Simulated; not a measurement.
# C4H2F4: single points with varied inputs

How do the results and run time of C4H2F4 respond when the settings are drawn wide?

Computed with an electronic-structure code, Gaussian basis. Level: the settings change from run to run.

## 1. The molecule

The geometry comes from an earlier relaxation with PBE0-D4 in a triple-zeta def2 set; it is a stationary point, not always the lowest conformer.

SMILES `FC1=C(F)C(F)(F)C1`, 10 atoms, charge 0, spin multiplicity 1.

Atoms are counted from 1 here; the program's logs count them from 0.

Bond lengths: F1–C2 1.308 Å, C2–C3 1.330 Å, C2–C8 1.502 Å, C3–F4 1.310 Å, C3–C5 1.495 Å, C5–F6 1.350 Å, C5–F7 1.350 Å, C5–C8 1.551 Å, C8–H9 1.091 Å, C8–H10 1.091 Å. Angles: F1–C2–C3 134.5°, F1–C2–C8 129.3°, C3–C2–C8 96.2°, C2–C3–F4 136.2°, C2–C3–C5 92.3°, F4–C3–C5 131.5°, C3–C5–F6 116.3°, C3–C5–F7 116.2°, C3–C5–C8 87.7°, F6–C5–F7 106.5°, F6–C5–C8 114.9°, F7–C5–C8 114.9°, C2–C8–C5 83.8°, C2–C8–H9 116.0°, C2–C8–H10 116.0°, C5–C8–H9 113.6°, C5–C8–H10 113.6°, H9–C8–H10 111.2°.

## 2. r2SCANh/ANO-RCC-VTZP

Set apart from the defaults: atoms shaken by 0.08 Å, a point charge of 1.00 e beside it, D3(BJ) dispersion, relativity set to scalar.

Contents of in.yaml:

```yaml
crystal:
  periodic: [false, false, false]
  atoms:
    - {symbol: F, position_ang: [0.701898, -2.384062, 0.643717]}
    - {symbol: C, position_ang: [0.291719, -1.035713, 0.334598]}
    - {symbol: C, position_ang: [-0.487585, -0.564487, -0.957531]}
    - {symbol: F, position_ang: [-1.119972, -1.005661, -1.803529]}
    - {symbol: C, position_ang: [-0.240107, 0.775568, -0.400841]}
    - {symbol: F, position_ang: [-1.350437, 1.527696, -0.062667]}
    - {symbol: F, position_ang: [0.468919, 1.564335, -1.350821]}
    - {symbol: C, position_ang: [0.569928, 0.208403, 0.854282]}
    - {symbol: H, position_ang: [0.081614, 0.424532, 1.648774]}
    - {symbol: H, position_ang: [1.557203, 0.502010, 0.753731]}
basis:
  gaussian: {orbitals: ANO-RCC-VTZP, point_charges: [{charge: 1.00, position_ang: [5.258, 0.012, -0.467]}]}
hamiltonian: {xc: {name: r2SCANh}, dispersion: d3bj, pseudopotentials: {relativity: scalar}}
output: {forces: true}
```

Launch:

```sh
$ dft run in.yaml --threads 4 --pin off --events-out ev --progress --plain --max-ram 11315MiB
```

Log, shortened:

```text
Warning: the engine holds no damping parameters fitted to this dispersion correction and functional, so the run takes those fitted to r2scanh beside the three-body term, which d3bj leaves out (hamiltonian.dispersion, under Limitations)
Functional definition: r2SCANh
  name "r2SCANh"
  cite "Bursch, Neugebauer, Ehlert & Grimme, J. Chem. Phys. 156, 134105 (2022) doi:10.1063/5.0086040"
  cite "Furness, Kaplan, Ning, Perdew & Sun, J. Phys. Chem. Lett. 11, 8208 (2020) doi:10.1021/acs.jpclett.0c02405"
  cite "Furness, Kaplan, Ning, Perdew & Sun, J. Phys. Chem. Lett. 11, 9248 (2020) doi:10.1021/acs.jpclett.0c03077"
  parent r2scan
[...]
1806 factors; their error is unknown
[...]
mean field -15053.30131009 eV, -553.1986196516 hartree, gradient 1.6e-5 eV, S^2 0.000000; 0 other end points of the search recorded, 0 dependent functions left out
[...]
reference -15053.30133214 eV, -553.1986204620 hartree; 31, 31 occupied and 237, 237 virtual orbitals, 1806 factors
Total energy: -15053.35623160 eV, -553.2006379799 hartree
Relativity: scalar
Atom 0 at     0.701898    -2.384062     0.643717 Å, force    -0.705572     3.572007    -0.123945 eV/Å
Atom 1 at     0.291719    -1.035713     0.334598 Å, force    -3.843049    -5.970223    -7.937766 eV/Å
Atom 2 at    -0.487585    -0.564487    -0.957531 Å, force     9.428585     1.555991    14.823982 eV/Å
Atom 3 at    -1.119972    -1.005661    -1.803529 Å, force    -6.072090    -4.150777    -8.463665 eV/Å
Atom 4 at    -0.240107     0.775568    -0.400841 Å, force    -0.808743     1.366834    -1.106101 eV/Å
Atom 5 at    -1.350437     1.527696    -0.062667 Å, force     1.200445    -0.473996    -0.215254 eV/Å
Atom 6 at     0.468919     1.564335    -1.350821 Å, force    -0.362262    -0.434700     1.541577 eV/Å
Atom 7 at     0.569928     0.208403     0.854282 Å, force     1.619646     1.684641    -4.862804 eV/Å
Atom 8 at     0.081614     0.424532     1.648774 Å, force    -2.607101     1.853827     5.764148 eV/Å
Atom 9 at     1.557203     0.502010     0.753731 Å, force     2.150112     1.004515     0.607550 eV/Å
Dipole moment:    -0.190175    -0.050199     0.115840 e Å
```

Run time: 22 s. Hardware: 4 threads of Arm Neoverse V1, shared host; peak memory 1.3 GiB.

Largest force 17.637 eV/Å, dipole 1.10 D.

## 3. BHLYP/STO-3G

Options: atoms shaken by 0.08 Å.

Contents of in.yaml:

```yaml
crystal:
  periodic: [false, false, false]
  atoms:
    - {symbol: F, position_ang: [0.624213, -2.336475, 0.687372]}
    - {symbol: C, position_ang: [0.261337, -1.117315, 0.286664]}
    - {symbol: C, position_ang: [-0.576701, -0.562729, -0.698197]}
    - {symbol: F, position_ang: [-1.282308, -1.142778, -1.849567]}
    - {symbol: C, position_ang: [-0.384582, 0.776407, -0.168443]}
    - {symbol: F, position_ang: [-1.505638, 1.511192, -0.141552]}
    - {symbol: F, position_ang: [0.372175, 1.440445, -1.304619]}
    - {symbol: C, position_ang: [0.518312, 0.202111, 0.767177]}
    - {symbol: H, position_ang: [0.034084, 0.406940, 1.591440]}
    - {symbol: H, position_ang: [1.465616, 0.624660, 0.909483]}
basis:
  gaussian: {orbitals: STO-3G}
hamiltonian: {xc: {name: BHLYP}}
```

The command is unchanged.

Log:

```text
Functional definition: BHLYP
  name "BHLYP"
  cite "Becke, J. Chem. Phys. 98, 1372 (1993) doi:10.1063/1.464304"
  cite "Becke, Phys. Rev. A 38, 3098 (1988) doi:10.1103/PhysRevA.38.3098"
  cite "Lee, Yang & Parr, Phys. Rev. B 37, 785 (1988) doi:10.1103/PhysRevB.37.785"
  parameter a = 0.5
  exchange = (1 - a)*b88_x + a*exact_x
  correlation = lyp_c
610 factors; integrals over basis functions are off by at most 3.9e-5 eV
mean field evaluation 1: about -14823.5551 eV, gradient 3.9e1 eV
mean field evaluation 2: about -14823.5850 eV, gradient 4.3e1 eV
mean field evaluation 4: about -14828.9051 eV, gradient 2.0e0 eV
mean field evaluation 8: about -14829.0665 eV, gradient 8.5e-2 eV
mean field -14829.06650677 eV, -544.9581426214 hartree, gradient 3.8e-5 eV, S^2 0.000000; 0 other end points of the search recorded, 0 dependent functions left out
reference -14829.06660344 eV, -544.9581461740 hartree; 31, 31 occupied and 11, 11 virtual orbitals, 610 factors
Total energy: -14829.06660344 eV, -544.9581461740 hartree
```

Wall time 0.6 s (4 threads of Arm Neoverse V1, shared host).

## 4. B2GP-PLYP/x2c-TZVPPall

Options: charge +1, multiplicity 2, a point charge of 1.00 e beside it, high accuracy, the search for lower states set to full.

Contents of in.yaml:

```yaml
crystal:
  periodic: [false, false, false]
  atoms:
    - {symbol: F, position_ang: [0.551987, -2.277118, 0.669785]}
    - {symbol: C, position_ang: [0.214540, -1.089172, 0.238855]}
    - {symbol: C, position_ang: [-0.485848, -0.637555, -0.797053]}
    - {symbol: F, position_ang: [-1.125743, -1.168793, -1.809684]}
    - {symbol: C, position_ang: [-0.283360, 0.786674, -0.388976]}
    - {symbol: F, position_ang: [-1.396169, 1.478854, -0.064065]}
    - {symbol: F, position_ang: [0.411444, 1.561223, -1.249500]}
    - {symbol: C, position_ang: [0.533260, 0.258848, 0.819304]}
    - {symbol: H, position_ang: [0.078872, 0.483246, 1.785706]}
    - {symbol: H, position_ang: [1.584019, 0.552493, 0.798728]}
basis:
  gaussian: {orbitals: x2c-TZVPPall, point_charges: [{charge: 1.00, position_ang: [6.496, 0.589, -0.254]}]}
total_charge: 1
magnetization: {spin_polarized: true, initial_magnetization: 1}
hamiltonian: {xc: {name: B2GP-PLYP}}
accuracy: high
scf: {lower_state_search: full}
```

Launched as before.

Log, shortened:

```text
Functional definition: B2GP-PLYP
  name "B2GP-PLYP"
  cite "Karton, Tarnopolsky, Lamère, Schatz & Martin, J. Phys. Chem. A 112, 12868 (2008) doi:10.1021/jp801805p"
  cite "Becke, Phys. Rev. A 38, 3098 (1988) doi:10.1103/PhysRevA.38.3098"
  cite "Lee, Yang & Parr, Phys. Rev. B 37, 785 (1988) doi:10.1103/PhysRevB.37.785"
[...]
4800 factors; integrals over basis functions are off by at most 3.7e-8 eV
[...]
mean field -15021.45457687 eV, -552.0282737923 hartree, gradient 6.3e-8 eV, S^2 0.754836; 6 other end points of the search recorded, 0 dependent functions left out
8 core orbitals not correlated: weight in the atoms' cores, before any rotation towards them, 1.000 or more for the frozen orbitals, at most 0.000 for the correlated occupied ones
reference -15021.45459432 eV, -552.0282744338 hartree; 23, 22 occupied and 245, 246 virtual orbitals, 4800 factors
second order -48.85239866 eV of doubles, -0.00000000 eV of singles
Total energy: -15039.04145784 eV, -552.6745797473 hartree
Relativity: scalar
```

Run time: 2.8 min. Hardware: 4 threads of Arm Neoverse V1, shared host; peak memory 2.7 GiB.

⟨S²⟩ 0.755.

## 5. LC-wPBE/def2-SVP

This run has atoms shaken by 0.03 Å.

Contents of in.yaml:

```yaml
crystal:
  periodic: [false, false, false]
  atoms:
    - {symbol: F, position_ang: [0.519684, -2.230020, 0.698985]}
    - {symbol: C, position_ang: [0.198060, -1.136464, 0.263501]}
    - {symbol: C, position_ang: [-0.478387, -0.605264, -0.748063]}
    - {symbol: F, position_ang: [-1.169108, -1.150834, -1.755062]}
    - {symbol: C, position_ang: [-0.293632, 0.785792, -0.337622]}
    - {symbol: F, position_ang: [-1.405827, 1.435033, -0.059911]}
    - {symbol: F, position_ang: [0.465453, 1.542995, -1.201144]}
    - {symbol: C, position_ang: [0.593302, 0.234773, 0.834748]}
    - {symbol: H, position_ang: [0.054974, 0.475079, 1.760208]}
    - {symbol: H, position_ang: [1.575987, 0.564375, 0.785020]}
basis:
  gaussian: {orbitals: def2-SVP}
hamiltonian: {xc: {name: LC-wPBE}}
```

Same command.

Log, shortened:

```text
Functional definition: LC-wPBE
  name "LC-wPBE"
  cite "Vydrov & Scuseria, J. Chem. Phys. 125, 234109 (2006) doi:10.1063/1.2409292"
  cite "Heyd & Scuseria, J. Chem. Phys. 120, 7274 (2004) doi:10.1063/1.1668634"
  cite "Ernzerhof & Perdew, J. Chem. Phys. 109, 3313 (1998) doi:10.1063/1.476928"
  cite "Perdew, Burke & Ernzerhof, Phys. Rev. Lett. 77, 3865 (1996) doi:10.1103/PhysRevLett.77.3865"
  parent pbe
[...]
1340 factors; their error is unknown
346 factors; integrals over basis functions are off by at most 1.3e-5 eV
[...]
mean field -15025.49587709 eV, -552.1767888361 hartree, gradient 6.2e-5 eV, S^2 0.000000; 0 other end points of the search recorded, 0 dependent functions left out
reference -15025.49587709 eV, -552.1767888362 hartree; 31, 31 occupied and 91, 91 virtual orbitals, 1340 factors
Total energy: -15025.49587709 eV, -552.1767888362 hartree
```

Run time: 1.6 s. Hardware: 4 threads of Arm Neoverse V1, shared host.

## 6. BHLYP/pcseg-2

This run has charge +1, multiplicity 2, a grid of angular degree 11, the search for lower states set to off.

Contents of in.yaml:

```yaml
crystal:
  periodic: [false, false, false]
  atoms:
    - {symbol: F, position_ang: [0.551987, -2.277118, 0.669785]}
    - {symbol: C, position_ang: [0.214540, -1.089172, 0.238855]}
    - {symbol: C, position_ang: [-0.485848, -0.637555, -0.797053]}
    - {symbol: F, position_ang: [-1.125743, -1.168793, -1.809684]}
    - {symbol: C, position_ang: [-0.283360, 0.786674, -0.388976]}
    - {symbol: F, position_ang: [-1.396169, 1.478854, -0.064065]}
    - {symbol: F, position_ang: [0.411444, 1.561223, -1.249500]}
    - {symbol: C, position_ang: [0.533260, 0.258848, 0.819304]}
    - {symbol: H, position_ang: [0.078872, 0.483246, 1.785706]}
    - {symbol: H, position_ang: [1.584019, 0.552493, 0.798728]}
basis:
  gaussian: {orbitals: pcseg-2, final_grid: {core_spheres: 5, valence_spheres: 4, degree: 11}}
total_charge: 1
magnetization: {spin_polarized: true, initial_magnetization: 1}
hamiltonian: {xc: {name: BHLYP}}
scf: {lower_state_search: off}
```

Same command.

Log, shortened:

```text
Functional definition: BHLYP
  name "BHLYP"
  cite "Becke, J. Chem. Phys. 98, 1372 (1993) doi:10.1063/1.464304"
  cite "Becke, Phys. Rev. A 38, 3098 (1988) doi:10.1103/PhysRevA.38.3098"
  cite "Lee, Yang & Parr, Phys. Rev. B 37, 785 (1988) doi:10.1103/PhysRevB.37.785"
[...]
1488 factors; their error is unknown
[...]
mean field -15035.05443409 eV, -552.5280593269 hartree, gradient 4.0e-6 eV, S^2 0.753706; 0 other end points of the search recorded, 0 dependent functions left out
reference -15035.05467611 eV, -552.5280682209 hartree; 31, 30 occupied and 237, 238 virtual orbitals, 1488 factors
Total energy: -15035.05467611 eV, -552.5280682209 hartree
Checks for a lower state left out: stability, starts, cluster_reference, orbital_swaps, neighbouring_geometries, increment
```

It took 6 s on 4 threads of Arm Neoverse V1, shared host; peak memory 0.91 GiB.

⟨S²⟩ 0.754.

## 7. RPBE/def2-mTZVPP

This run has a grid of angular degree 47.

Edit in.yaml of step 6 so:

```diff
@@ -14,6 +14,3 @@
 basis:
-  gaussian: {orbitals: pcseg-2, final_grid: {core_spheres: 5, valence_spheres: 4, degree: 11}}
-total_charge: 1
-magnetization: {spin_polarized: true, initial_magnetization: 1}
-hamiltonian: {xc: {name: BHLYP}}
-scf: {lower_state_search: off}
+  gaussian: {orbitals: def2-mTZVPP, final_grid: {core_spheres: 20, valence_spheres: 16, degree: 47}}
+hamiltonian: {xc: {name: RPBE}}
```

Launched as before.

Log:

```text
Functional definition: RPBE
  name "RPBE"
  cite "Hammer, Hansen & Nørskov, Phys. Rev. B 59, 7413 (1999) doi:10.1103/PhysRevB.59.7413"
  cite "Perdew, Burke & Ernzerhof, Phys. Rev. Lett. 77, 3865 (1996) doi:10.1103/PhysRevLett.77.3865"
  parameter kappa = 0.804
  parameter beta = 0.06672455060314922
  exchange = rpbe_x(kappa = kappa, mu = beta*pi^2/3)
  correlation = pbe_c(beta = beta)
1460 factors; their error is unknown
mean field evaluation 1: about -15043.5135 eV, gradient 6.0e1 eV
mean field evaluation 2: about -15038.2221 eV, gradient 7.4e1 eV
mean field evaluation 4: about -15050.8887 eV, gradient 5.4e0 eV
mean field evaluation 8: about -15050.9310 eV, gradient 2.9e-1 eV
mean field evaluation 16: about -15050.8973 eV, gradient 2.5e-4 eV
mean field -15050.89730156 eV, -553.1102739677 hartree, gradient 6.8e-5 eV, S^2 0.000000; 0 other end points of the search recorded, 0 dependent functions left out
reference -15050.89733026 eV, -553.1102750226 hartree; 31, 31 occupied and 151, 151 virtual orbitals, 1460 factors
Total energy: -15050.89733026 eV, -553.1102750226 hartree
```

Wall time 3.2 s (4 threads of Arm Neoverse V1, shared host).

## 8. r2SCAN0/aug-cc-pVDZ

Set apart from the defaults: charge +1, multiplicity 2, restricted open-shell orbitals, atoms shaken by 0.15 Å, finite nuclei, relativity set to none, high accuracy.

Contents of in.yaml:

```yaml
crystal:
  periodic: [false, false, false]
  atoms:
    - {symbol: F, position_ang: [0.396222, -2.021946, 0.548951]}
    - {symbol: C, position_ang: [0.094529, -1.080743, 0.411045]}
    - {symbol: C, position_ang: [-0.562464, -0.811333, -1.078397]}
    - {symbol: F, position_ang: [-1.161185, -1.313377, -2.084045]}
    - {symbol: C, position_ang: [-0.501074, 0.933863, -0.318891]}
    - {symbol: F, position_ang: [-1.442396, 1.417478, 0.014456]}
    - {symbol: F, position_ang: [0.457731, 1.395771, -1.301115]}
    - {symbol: C, position_ang: [0.488478, 0.071400, 0.794360]}
    - {symbol: H, position_ang: [-0.096078, 0.379911, 1.946327]}
    - {symbol: H, position_ang: [1.662665, 0.464440, 0.697449]}
basis:
  gaussian: {orbitals: aug-cc-pVDZ, nuclear_model: gaussian}
total_charge: 1
magnetization: {spin_polarized: false, initial_magnetization: 1}
hamiltonian: {xc: {name: r2SCAN0}, pseudopotentials: {relativity: none}}
accuracy: high
```

The command is unchanged.

Log, shortened:

```text
Functional definition: r2SCAN0
  name "r2SCAN0"
  cite "Bursch, Neugebauer, Ehlert & Grimme, J. Chem. Phys. 156, 134105 (2022) doi:10.1063/5.0086040"
  cite "Furness, Kaplan, Ning, Perdew & Sun, J. Phys. Chem. Lett. 11, 8208 (2020) doi:10.1021/acs.jpclett.0c02405"
  cite "Furness, Kaplan, Ning, Perdew & Sun, J. Phys. Chem. Lett. 11, 9248 (2020) doi:10.1021/acs.jpclett.0c03077"
  parent r2scan
[...]
4049 factors; integrals over basis functions are off by at most 3.1e-9 eV
[...]
mean field -15019.02016691 eV, -551.9388108764 hartree, gradient 5.1e-8 eV, S^2 0.750000; 2 other end points of the search recorded, 0 dependent functions left out
reference -15019.02017387 eV, -551.9388111321 hartree; 31, 30 occupied and 171, 172 virtual orbitals, 4049 factors
Total energy: -15019.02017387 eV, -551.9388111321 hartree
```

Wall time 52 s (4 threads of Arm Neoverse V1, shared host); peak memory 1.9 GiB.

## 9. wB97X-V/def2-mTZVP

Contents of in.yaml:

```yaml
crystal:
  periodic: [false, false, false]
  atoms:
    - {symbol: F, position_ang: [0.551987, -2.277118, 0.669785]}
    - {symbol: C, position_ang: [0.214540, -1.089172, 0.238855]}
    - {symbol: C, position_ang: [-0.485848, -0.637555, -0.797053]}
    - {symbol: F, position_ang: [-1.125743, -1.168793, -1.809684]}
    - {symbol: C, position_ang: [-0.283360, 0.786674, -0.388976]}
    - {symbol: F, position_ang: [-1.396169, 1.478854, -0.064065]}
    - {symbol: F, position_ang: [0.411444, 1.561223, -1.249500]}
    - {symbol: C, position_ang: [0.533260, 0.258848, 0.819304]}
    - {symbol: H, position_ang: [0.078872, 0.483246, 1.785706]}
    - {symbol: H, position_ang: [1.584019, 0.552493, 0.798728]}
basis:
  gaussian: {orbitals: def2-mTZVP}
hamiltonian: {xc: {name: wB97X-V}}
output: {forces: true}
```

Same command.

Log:

```text
Functional definition: wB97X-V
  name "wB97X-V"
  cite "Mardirossian & Head-Gordon, Phys. Chem. Chem. Phys. 16, 9904 (2014) doi:10.1039/C3CP54374A"
  cite "Becke, J. Chem. Phys. 107, 8554 (1997) doi:10.1063/1.475007"
  cite "Vydrov & Van Voorhis, J. Chem. Phys. 133, 244103 (2010) doi:10.1063/1.3521275"
  parameter omega = 0.3/bohr
  parameter cx = 0.167
  parameter cx1 = 0.603
  parameter cx2 = 1.194
  parameter css0 = 0.556
  parameter css1 = -0.257
  parameter cos0 = 1.219
  parameter cos1 = -1.850
  parameter b = 6.0
  parameter c = 0.01
  exchange = spin_sum(e_x_unif_sr(omega)*poly(b97_u_x, 1 - cx, cx1, cx2)) + cx*exact_x_sr(omega) + exact_x_lr(omega)
  correlation = spin_sum(e_c_pw_same_spin*poly(b97_u_same, css0, css1))
      + integral(e_c_pw_opposite_spin*poly(b97_u_opposite, cos0, cos1)) + vv10(b, c)
1396 factors; their error is unknown
306 factors; integrals over basis functions are off by at most 4.9e-6 eV
mean field evaluation 1: about -15043.7611 eV, gradient 4.4e1 eV
mean field evaluation 2: about -15045.3231 eV, gradient 3.7e1 eV
mean field evaluation 4: about -15047.0659 eV, gradient 2.1e0 eV
mean field evaluation 8: about -15047.0831 eV, gradient 4.9e-2 eV
mean field evaluation 16: about -15047.0782 eV, gradient 3.3e-4 eV
mean field -15047.07817046 eV, -552.9699234883 hartree, gradient 4.1e-5 eV, S^2 0.000000; 0 other end points of the search recorded, 0 dependent functions left out
the calculation of the forces begins
reference -15047.07816898 eV, -552.9699234341 hartree; 31, 31 occupied and 127, 127 virtual orbitals, 1396 factors
Total energy: -15047.07816898 eV, -552.9699234341 hartree
Atom 0 at     0.551987    -2.277118     0.669785 Å, force     0.158796    -0.544854     0.204122 eV/Å
Atom 1 at     0.214540    -1.089172     0.238855 Å, force    -0.241913     0.305406    -0.347373 eV/Å
Atom 2 at    -0.485848    -0.637555    -0.797053 Å, force     0.295881    -0.047597     0.448182 eV/Å
Atom 3 at    -1.125743    -1.168793    -1.809684 Å, force    -0.293207    -0.216357    -0.462275 eV/Å
Atom 4 at    -0.283360     0.786674    -0.388976 Å, force     0.075614    -0.162406     0.101431 eV/Å
Atom 5 at    -1.396169     1.478854    -0.064065 Å, force    -0.399544     0.218745     0.136780 eV/Å
Atom 6 at     0.411444     1.561223    -1.249500 Å, force     0.268916     0.249303    -0.301446 eV/Å
Atom 7 at     0.533260     0.258848     0.819304 Å, force     0.132233     0.196565     0.215960 eV/Å
Atom 8 at     0.078872     0.483246     1.785706 Å, force    -0.017654    -0.000181     0.014963 eV/Å
Atom 9 at     1.584019     0.552493     0.798728 Å, force     0.020879     0.001377    -0.010344 eV/Å
Dipole moment:     0.229629    -0.070460     0.345453 e Å
```

Run time: 8.5 s. Hardware: 4 threads of Arm Neoverse V1, shared host.

Largest force 0.603 eV/Å, dipole 2.02 D.

## 10. LC-wPBE/def2-mTZVPP

Edit in.yaml of step 9 so:

```diff
@@ -14,4 +14,3 @@
 basis:
-  gaussian: {orbitals: def2-mTZVP}
-hamiltonian: {xc: {name: wB97X-V}}
-output: {forces: true}
+  gaussian: {orbitals: def2-mTZVPP}
+hamiltonian: {xc: {name: LC-wPBE}}
```

Launched as before.

Log, shortened:

```text
Functional definition: LC-wPBE
  name "LC-wPBE"
  cite "Vydrov & Scuseria, J. Chem. Phys. 125, 234109 (2006) doi:10.1063/1.2409292"
  cite "Heyd & Scuseria, J. Chem. Phys. 120, 7274 (2004) doi:10.1063/1.1668634"
  cite "Ernzerhof & Perdew, J. Chem. Phys. 109, 3313 (1998) doi:10.1063/1.476928"
  cite "Perdew, Burke & Ernzerhof, Phys. Rev. Lett. 77, 3865 (1996) doi:10.1103/PhysRevLett.77.3865"
  parent pbe
[...]
1460 factors; their error is unknown
466 factors; integrals over basis functions are off by at most 1.9e-5 eV
[...]
mean field -15043.23999789 eV, -552.8288732480 hartree, gradient 7.8e-5 eV, S^2 0.000000; 0 other end points of the search recorded, 0 dependent functions left out
reference -15043.23999789 eV, -552.8288732482 hartree; 31, 31 occupied and 151, 151 virtual orbitals, 1460 factors
Total energy: -15043.23999789 eV, -552.8288732482 hartree
```

Wall time 2.5 s (4 threads of Arm Neoverse V1, shared host).

## 11. The runs in one table

| level | charge | multiplicity | geometry | functions | energy (eV) | time |
| --- | --- | --- | --- | --- | --- | --- |
| r2SCANh/ANO-RCC-VTZP | 0 | 1 | shaken, point charge | 268 | -15053.356 | 22 s |
| BHLYP/STO-3G | 0 | 1 | shaken | 42 | -14829.067 | 0.6 s |
| B2GP-PLYP/x2c-TZVPPall | 1 | 2 | relaxed, point charge | 276 | -15039.041 | 2.8 min |
| LC-wPBE/def2-SVP | 0 | 1 | shaken | 122 | -15025.496 | 1.6 s |
| BHLYP/pcseg-2 | 1 | 2 | relaxed | 268 | -15035.055 | 6 s |
| RPBE/def2-mTZVPP | 0 | 1 | relaxed | 182 | -15050.897 | 3.2 s |
| r2SCAN0/aug-cc-pVDZ | 1 | 2 | shaken | 202 | -15019.020 | 52 s |
| wB97X-V/def2-mTZVP | 0 | 1 | relaxed | 158 | -15047.078 | 8.5 s |
| LC-wPBE/def2-mTZVPP | 0 | 1 | relaxed | 182 | -15043.240 | 2.5 s |

## 12. Summary of results

| quantity | value |
| --- | --- |
| runs | 9 |
| quickest | BHLYP/STO-3G, 0.6 s |
| slowest | B2GP-PLYP/x2c-TZVPPall, 2.8 min |
| spread of total energies, same state and geometry | 7.7 eV |

**Reading.** B2GP-PLYP/x2c-TZVPPall took 279 times as long as BHLYP/STO-3G. The jobs differ in tasks and options as well as level. The totals spread over 8 eV; they can't be compared across methods or bases. At the PBE0-D4/def2-TZVP geometry and in the same state, the sound runs without point charges leave forces up to 0.60 eV/Å (wB97X-V/def2-mTZVP).
